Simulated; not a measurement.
# ScCuO2: relaxation and properties, part 4 of 4

This session takes ScCuO2 and sets out to find the equilibrium cell, compute bands, density of states and charges and locate the band edges and the effective masses.

DFT PBE+U, scalar-relativistic, plane waves, PAW. Earlier steps stand in the parts before.

## 6. Eigenvalues a small step from each edge

Input file input.yaml:

```yaml
crystal:
  lattice:
    - [3.2378557372, 0.0, 0.0]
    - [-1.6189278686, 2.8040653222, 0.0]
    - [0.0, 0.0, 11.533074246]
  atoms:
    - { symbol: Sc, position: [0.0, 0.0, 0.5] }
    - { symbol: Sc, position: [0.0, 0.0, 0.0] }
    - { symbol: Cu, position: [0.3333333333, 0.6666666667, 0.25] }
    - { symbol: Cu, position: [0.6666666667, 0.3333333333, 0.75] }
    - { symbol: O, position: [0.3333333333, 0.6666666667, 0.0884519661] }
    - { symbol: O, position: [0.6666666667, 0.3333333333, 0.5884519661] }
    - { symbol: O, position: [0.3333333333, 0.6666666667, 0.4115480339] }
    - { symbol: O, position: [0.6666666667, 0.3333333333, 0.9115480339] }
basis:
  ecutwfc: 420
kpoints:
  mp_grid: { grid: [9, 9, 2] }
hamiltonian:
  xc: pbe
  hubbard: { sites: [{ species: Cu, l: d, u_eff: 4.0 }] }
scf:
  occupations: { method: gaussian, width: 0.02 }
output:
  forces: false
  stress: false
  eigenvalues: true
  eigenstates:
    kpoints:
      - [0.333333, 0.333333, 0.5]
      - [0.343639415, 0.328179793, 0.5]
      - [0.323026585, 0.338486207, 0.5]
      - [0.333333, 0.342258617, 0.5]
      - [0.333333, 0.324407383, 0.5]
      - [0.333333, 0.333333, 0.536710916]
      - [0.333333, 0.333333, 0.463289084]
      - [0.340620736, 0.336000496, 0.5]
      - [0.326045264, 0.330665504, 0.5]
      - [0.340620736, 0.329689132, 0.525958537]
      - [0.326045264, 0.336976868, 0.474041463]
      - [0.333333, 0.339644364, 0.525958537]
      - [0.333333, 0.327021636, 0.474041463]
      - [0.339283411, 0.335511002, 0.521195057]
      - [0.327382589, 0.331154998, 0.478804943]
      - [0.0, 0.0, 0.0]
      - [0.010306415, -0.005153207, 0.0]
      - [-0.010306415, 0.005153207, 0.0]
      - [0.0, 0.008925617, 0.0]
      - [0.0, -0.008925617, 0.0]
      - [0.0, 0.0, 0.036710916]
      - [0.0, 0.0, -0.036710916]
      - [0.007287736, 0.002667496, 0.0]
      - [-0.007287736, -0.002667496, 0.0]
      - [0.007287736, -0.003643868, 0.025958537]
      - [-0.007287736, 0.003643868, -0.025958537]
      - [0.0, 0.006311364, 0.025958537]
      - [0.0, -0.006311364, -0.025958537]
      - [0.005950411, 0.002178002, 0.021195057]
      - [-0.005950411, -0.002178002, -0.021195057]
    e_range: [-4.395879, 4.395879]
checkpoint:
  read: start.run
  write: ck
  compress: false
  write_wavefunctions: false
  write_every: 100000
```

Command:

```console
> dft run input.yaml --threads 4 --pin off --max-ram 10240MiB --backend cpu --events-out ev --progress --plain --runs-dir out
```

The log of the run:

```text
Warning: checkpoint.read: basis.xc_grid differs: saved 2, current 1 (points along each axis for each point of the dense box; where the key is left out runs that use forces, runs that use the stress, dielectric runs by a finite field, finite-displacement phonons, runs of phonons.displacement_patterns under a GGA or a meta-GGA, phonons by method: dfpt, dielectric runs by the response, runs on support functions, runs on PAW files under a meta-GGA or a hybrid on one, runs at kind: all_electron or under a hybrid on a GGA, runs under a text's formulas of a gradient, and runs on PAW files that evaluate rPW86 or Becke's exchange or LYP's correlation can take a finer level, which can go by the root key accuracy; a number is taken as typed: the saved number, typed, holds this deck to the state's level, where the deck is accepted there); the SCF iterates at this deck's level from the saved density; a trajectory continued from that state goes on on another energy surface; basis.xc_grid: 2, typed and accepted, keeps it on the saved one
Warning: RAYON_NUM_THREADS=4 ignored (pool sized by the plan → 4); use --threads N
Sc: projections on atomic orbitals take those of the free atom [Ne] 3s2 3p6 3d1 4s2, of charge +0.00 (hamiltonian.pseudopotentials.projection_atoms); the dataset's partial waves leave at most 3.7e-7 of an orbital's norm unspanned inside its sphere
Cu: projections on atomic orbitals take those of the free atom [Ne] 3s2 3p6 3d10 4s1, of charge +0.00 (hamiltonian.pseudopotentials.projection_atoms); the dataset's partial waves leave at most 2.0e-6 of an orbital's norm unspanned inside its sphere
O: projections on atomic orbitals take those of the free atom [He] 2s2 2p4, of charge +0.00 (hamiltonian.pseudopotentials.projection_atoms); the dataset's partial waves leave at most 1.9e-8 of an orbital's norm unspanned inside its sphere
Engine: dft, x86_64-unknown-linux-gnu
Pseudopotentials: kind: paw
Pseudopotential: Sc, paw, valence charge 11, recommended cutoff 420 eV (normal), Sc.paw
Pseudopotential: Cu, paw, valence charge 19, recommended cutoff 420 eV (normal), Cu.paw
Pseudopotential: O, paw, valence charge 6, recommended cutoff 420 eV (normal), O.paw
Functional definition: PBE
  parameter kappa = 0.804
  parameter beta = 0.06672455060314922
  exchange = pbe_x(kappa = kappa, mu = beta*pi^2/3)
  correlation = pbe_c(beta = beta)
Crystal: 8 atoms, lattice volume = 104.711 Å³
Basis set: ecut = 420 eV, 2091 PW (Γ)
Bands: 51, of which v1, the nominal top of the filled ones, is band 42 counted from 1 (41 counted from 0)
Symmetry: 24 space group operations
Space group: P63/mmc (ITA 194), of the structure as read, at distance tolerance 4.7e-5 Å
k-points: 24 of 162
Non-local potential: Sc, projectors of the file, l = 0: 3, l = 1: 2, l = 2: 3, l = 3: 1
Non-local potential: Cu, projectors of the file, l = 0: 3, l = 1: 2, l = 2: 3, l = 3: 1
Non-local potential: O, projectors of the file, l = 0: 2, l = 1: 2, l = 2: 1
PAW form: soft (Blöchl's): semilocal exchange-correlation on the pseudo side does not see the compensation charge
PAW one-centre angular grid: Sc, 590 points (default); XC on 64 Gauss nodes
PAW one-centre angular grid: Cu, 590 points (default); XC on 64 Gauss nodes
PAW one-centre angular grid: O, 110 points (default); XC on 64 Gauss nodes
Initial density: read from a saved state, or passed on in memory by an earlier SCF of this step, an earlier step, the calling program or the single point that the run made first
Initial wavefunctions: pseudopotential atomic-orbital guess
Functional: x = pbe(κ = 0.804, μ = 0.2195149727645171), c = pbe(β = 0.06672455060314922)
iter 1 solved again at ethr=9.61e-8 eV; its pass at ethr=3.10e-3 eV (dr2=8.07e-5 eV) is discarded
SCF iter   1: F=—  HF=-19799.700292 eV  |F-HF|=—  |Δ(HF+E_count)|=         —  Δρ=9.42e-6  dr2=3.82e-8  ethr=9.61e-8  ⟨swp⟩=3.1  Hψ=7261  notcnv=0
preconditioner: auto → Resta (q_TF=auto, 2.630 Å⁻¹)  ε∞=5.6  [insulator: Δε(μ)=2.896 eV  Ē_g=13.495 eV  σ=0.020 eV  W_gap=1.00  n_scr=38 (ndim 8)  ℏωp=29.0 eV  f_vac=0.022  D(μ)=0.00/eV (n_scr^D=0)  ε∞_Penn≈5.6]
SCF iter   2: F=-19799.700292 eV  HF=-19799.700292 eV  |F-HF|=2.74e-9  |Δ(HF+E_count)|=   7.14e-9  Δρ=4.99e-6  dr2=1.09e-8  ethr=4.55e-11  ⟨swp⟩=4.9  Hψ=3476  notcnv=0
SCF 1 converged in 2 iterations: F = -19799.700292 eV  dr2 = 1.09e-8
NSCF: frozen V_eff on 30 k-points
SCF converged after 2 iterations
Free energy (F): -19799.700292 eV
Harris-Foulkes:  -19799.700292 eV  (|F-HF|=2.74e-9)
Internal energy: -19799.700292 eV  (E = F + TS)
E sigma→0 (E₀):  -19799.700292 eV
Fermi energy:    9.827494 eV
--- Per-component energies (eV) ---
  E_band       = -1304.913424
  E_kinetic    = 1827.251779
  E_local      = -13321.266159  (includes V_loc(G=0)·N_el)
  E_nonlocal   = 1148.710949
  E_hartree    = 5623.697903
  E_xc         = -682.872052
  E_vxc        = -865.835168  (∫ρ·V_xc dr)
  E_hubbard    = 0.934397  (on-site DFT+U / exact-exchange correction)
  E_vhub       = -37.089084  (the Hubbard potential's part of the band-sum identity)
  E_paw        = -5882.733393  (= ΣΔE_a)
  E_vpaw       = -1304.088528  (= ΣTr[D̂ρ^β])
  E_aug_tail   = 0.010421  (compensation charges beyond the density's cutoff)
  E_ewald      = -8513.434136
  E_smearing   = -0.000000  (= −TS)
  E_closure    = -0.000000  (closes the sum)
  Σ components = -19799.700292   (vs F -19799.700292, Δ=0.00e0)
--- Band table (eV; the first three rows and the last of 24) ---
  k-point 0: bands = ["-101.5066", "-101.5065", "-58.9987", "-58.9987", "-58.8716", "-58.8716", "-58.8716", "-58.8716", "-39.7445", "-39.7438", "-18.5193", "-18.5166", "-18.1731", "-18.1731", "-18.1731", "-18.1731", "-9.4398", "-9.2626", "-8.4120", "-8.1855", "2.6546", "3.9305", "4.2889", "4.5775", "4.5775", "4.9973", "4.9973", "5.6195", "5.6195", "5.7447", "5.7912", "6.0624", "6.2640", "6.2640", "6.2657", "6.2657", "6.9319", "6.9319", "7.0631", "7.0631", "8.0720", "8.0720", "11.2753", "12.4230", "12.4230", "12.4339", "12.4339", "12.7318", "12.9203", "13.2529", "14.9479"]
  k-point 1: bands = ["-101.5066", "-101.5066", "-58.9987", "-58.9987", "-58.8716", "-58.8716", "-58.8716", "-58.8716", "-39.7441", "-39.7441", "-18.5179", "-18.5179", "-18.1730", "-18.1730", "-18.1730", "-18.1730", "-9.3602", "-9.3602", "-8.2900", "-8.2900", "3.0510", "3.0510", "4.7302", "4.7302", "4.7302", "4.7302", "5.3916", "5.3916", "5.7683", "5.7683", "6.1422", "6.1422", "6.1422", "6.1422", "6.2652", "6.2652", "6.2652", "6.2652", "7.7573", "7.7573", "7.7573", "7.7573", "11.9352", "11.9352", "12.4289", "12.4289", "12.4289", "12.4289", "13.0839", "13.0839", "15.4040"]
  k-point 2: bands = ["-101.5065", "-101.5065", "-58.9986", "-58.9986", "-58.8721", "-58.8721", "-58.8717", "-58.8717", "-39.7378", "-39.7373", "-18.5015", "-18.4993", "-18.2447", "-18.2445", "-18.1847", "-18.1847", "-9.3279", "-9.1488", "-8.4574", "-8.2361", "2.7741", "3.9728", "4.0510", "4.3979", "4.6252", "5.0719", "5.2701", "5.4153", "5.5717", "5.7622", "6.0598", "6.1605", "6.2240", "6.2671", "6.3047", "6.3149", "6.8299", "6.9505", "6.9602", "7.0486", "7.8734", "7.9895", "11.4610", "12.1762", "12.4039", "12.5850", "12.6024", "12.7547", "12.9949", "13.2456", "14.9721"]
  k-point 23: bands = ["-101.5061", "-101.5061", "-58.9983", "-58.9983", "-58.8744", "-58.8744", "-58.8744", "-58.8744", "-39.6803", "-39.6803", "-18.5561", "-18.5561", "-18.5548", "-18.5548", "-18.3437", "-18.3437", "-8.6111", "-8.6111", "-8.4179", "-8.4179", "3.7319", "3.7319", "4.4169", "4.4169", "4.5045", "4.5045", "4.6356", "4.6356", "5.5443", "5.5443", "5.6286", "5.6286", "6.3868", "6.3868", "6.4453", "6.4453", "7.1207", "7.1207", "7.6168", "7.6168", "8.3795", "8.3795", "12.1805", "12.1805", "13.0761", "13.0761", "13.1416", "13.1416", "14.1280", "14.1280", "14.7517"]
Occupation matrices written to <dir>
```

It took 2.1 s on 4 threads of an x86-64 CPU, shared host; peak memory 0.58 GiB.

The search puts the valence top at k = (0.333, 0.333, 0.500) and the conduction bottom at (0.000, 0.000, 0.000), 2.90 eV apart.

Curvature masses (electron masses; step 0.02 1/Å; n/a where the band is flat or the point is no extremum):

| carrier | band | x | y | z | [110] | [101] | [011] | [111] |
| --- | --- | --- | --- | --- | --- | --- | --- | --- |
| hole | 42 | 4.77 | 4.77 | 7.36 | 4.77 | 6.13 | 6.13 | 5.73 |
| hole | 41 | 4.77 | 4.77 | 7.36 | 4.77 | 5.46 | 5.45 | 5.09 |
| electron | 43 | 1.13 | 1.13 | 0.35 | 1.13 | 0.54 | 0.54 | 0.65 |

## 7. What came out

What follows sums up all 4 parts. Changes of volume or cell count from the first structure of part 1.

| quantity | value |
| --- | --- |
| relaxed cell | a = 3.238 Å, b = 3.238 Å, c = 11.533 Å, α = 90.00°, β = 90.00°, γ = 120.00° |
| space group (0.01 Å) | P6_3/mmc (No. 194) |
| volume | 13.09 Å³/atom |
| gap | 2.90 eV, indirect on the path |
| Bader charges | Sc +2.04, Cu +0.53, O -1.28 e |
| gap over the zone | 2.90 eV, indirect |
| valence top, conduction bottom (fractional k) | (0.333, 0.333, 0.500), (0.000, 0.000, 0.000) |
| hole masses | 4.77 to 7.36 m0 along the directions sampled |
| electron masses | 0.35 to 1.13 m0 along the directions sampled |

**Reading.** The relaxed volume is 2.8 % larger than at the start. It has a gap of 2.90 eV, with the valence top at H and the conduction bottom at Γ on the path. Of the projected weight, the top eV of the valence band is Cu 3d (52 %) and O 2p (38 %), and the lowest eV of the conduction band Sc 3d (52 %) and Cu 4s (20 %). By Bader's charges (2.0 e at most) the bonding is polar. The curvatures give 0.35 to 1.13 m0 for electrons and 4.77 to 7.36 m0 for holes. These cover the sampled directions only.
